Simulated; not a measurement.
This script for a convergence test of the k-point mesh of K3Cd, space group Fm-3m with the Python package of the program (0.2.0) holds a mistake.

`kconv_k3cd.py`:
```python
"""Convergence of K3Cd with the k-point mesh."""

import dft
import numpy as np
import pandas as pd

vectors = np.array([
    [0.0, 4.61034, 4.61034],
    [4.61034, 0.0, 4.61034],
    [4.61034, 4.61034, 0.0],
])
xtal = (
    dft.Lattice.of(vectors)
    .atom("K", (0.25, 0.25, 0.25))
    .atom("K", (0.75, 0.75, 0.75))
    .atom("K", (0.5, 0.5, 0.5))
    .atom("Cd", (0.0, 0.0, 0.0))
)

model = (
    xtal.calculation()
    .functional("pbesol")
    .pseudopotentials("paw")
    .basis(16 * dft.Ha)
    .occupations(dft.OccupationsMethod.FERMI_DIRAC)
    .stress()
)

rows = []
for value in [(2, 2, 2), (3, 3, 3), (4, 4, 4), (5, 5, 5)]:
    report = model.kpoints(mesh=value).report
    rows.append((value, report["free_energy_ev"] / len(report["lattice"]["sites"]), report["n_iterations"], sum(report["stress_gpa"][i][i] for i in range(3)) / 3, report["n_kpoints"]))

table = pd.DataFrame(rows, columns=["mesh", "F/atom (eV)", "iterations", "P (GPa)", "k-points"])
print(table.round(5).to_string(index=False))

# differences from the last row
for row in rows[:-1]:
    shift = 1000 * (row[1] - rows[-1][1])
    print(f"{row[0]}: {shift:+.2f} meV/atom" + ("  (within 1 meV)" if abs(shift) < 1 else ""))
```

```console
$ python kconv_k3cd.py
Traceback (most recent call last):
  File "kconv_k3cd.py", line 31, in <module>
    report = model.kpoints(mesh=value).report
             ^^^^^^^^^^^^^^^^^^^^^^^^^^^^^^^^
AttributeError: 'Calculation' object has no attribute 'report'
```

Why does it end like this?

The fault: the calculation is never run. Mended:

The script, `kconv_k3cd.py`:
```python
"""Convergence of K3Cd with the k-point mesh."""

import dft
import numpy as np
import pandas as pd

vectors = np.array([
    [0.0, 4.61034, 4.61034],
    [4.61034, 0.0, 4.61034],
    [4.61034, 4.61034, 0.0],
])
xtal = (
    dft.Lattice.of(vectors)
    .atom("K", (0.25, 0.25, 0.25))
    .atom("K", (0.75, 0.75, 0.75))
    .atom("K", (0.5, 0.5, 0.5))
    .atom("Cd", (0.0, 0.0, 0.0))
)

model = (
    xtal.calculation()
    .functional("pbesol")
    .pseudopotentials("paw")
    .basis(16 * dft.Ha)
    .occupations(dft.OccupationsMethod.FERMI_DIRAC)
    .stress()
)

rows = []
for value in [(2, 2, 2), (3, 3, 3), (4, 4, 4), (5, 5, 5)]:
    report = model.kpoints(mesh=value).run().report
    rows.append((value, report["free_energy_ev"] / len(report["lattice"]["sites"]), report["n_iterations"], sum(report["stress_gpa"][i][i] for i in range(3)) / 3, report["n_kpoints"]))

table = pd.DataFrame(rows, columns=["mesh", "F/atom (eV)", "iterations", "P (GPa)", "k-points"])
print(table.round(5).to_string(index=False))

# differences from the last row
for row in rows[:-1]:
    shift = 1000 * (row[1] - rows[-1][1])
    print(f"{row[0]}: {shift:+.2f} meV/atom" + ("  (within 1 meV)" if abs(shift) < 1 else ""))
```

After the fix:

Running `python kconv_k3cd.py` prints:
```text
     mesh  F/atom (eV)  iterations  P (GPa)  k-points
(2, 2, 2)  -3182.89467           7 -0.03071         3
(3, 3, 3)  -3183.01059           6 -0.27696         4
(4, 4, 4)  -3182.97870           6 -0.14842         8
(5, 5, 5)  -3182.97219           7 -0.13748        10
(2, 2, 2): +77.52 meV/atom
(3, 3, 3): -38.40 meV/atom
(4, 4, 4): -6.51 meV/atom
```

Caveats:
- Pressure is positive in compression.
- This cell is a computed structure, which may not be the phase found in nature.
- Shifts are counted from the finest mesh, which is itself no proven limit.
- Wall time of the script: 6.4 s on 1 thread of Arm Neoverse V2, on a shared host, peak memory 0.51 GiB.
